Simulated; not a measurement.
## SrMg: the effect of target pressure

SrMg:

```
Sr Mg
1.0
     3.90000    0.00000    0.00000
     0.00000    3.90000    0.00000
     0.00000    0.00000    3.90000
Sr Mg
1 1
Direct
  0.50000 0.50000 0.50000
  0.00000 0.00000 0.00000
```

Alike in all runs:

* Program: an electronic-structure code
* Task: relaxation of cell and atoms
* Functional: r2SCAN
* Potentials or basis: built-in PAW
* Cutoff: 500 eV (not typed: the program's choice for these potentials)
* k mesh: 7 × 7 × 7
* Occupations: fermi-dirac, width 0.05 eV
* Spin: no spin polarisation

Each run relaxes the cell or the atoms first.

```csv
target pressure,relaxed volume (Å³/atom)
0 GPa,37.08
2 GPa,34.21
5 GPa,31.13
10 GPa,27.67
20 GPa,23.65
30 GPa,?
```

Q: What does the run with target pressure 30 GPa give?

A: Relaxed volume 21.18 Å³/atom.

Worked out: In Murnaghan's law V^(-B') rises as a straight line in P. The other rows fit best with B' = 2.8, V0 = 37.06 Å³/atom and B0 = 22 GPa, which gives 21.20 Å³/atom at 30 GPa, against the run's 21.18.

Caveats: the plane-wave basis is chosen anew once the cell has moved, so the energies of steps on either side of that aren't comparable; the PAW data sets come from PBE, with cores solved anew for the run's functional, which leaves a small shift of forces and pressure; the volume moved by over 15 % (some runs).

Cost: 6 timed runs behind this (r2SCAN cell relaxation; inputs of 2 atoms) took 6 to 8.7 s of wall time each (median 8.3 s), on 2 threads of Arm Neoverse V2. Launch command: `dft run input.yaml --threads 2 --pin off --max-ram 5632MiB --backend cpu --events-out ev --progress --plain --runs-dir out`. The hosts were shared, and the program was a development build.
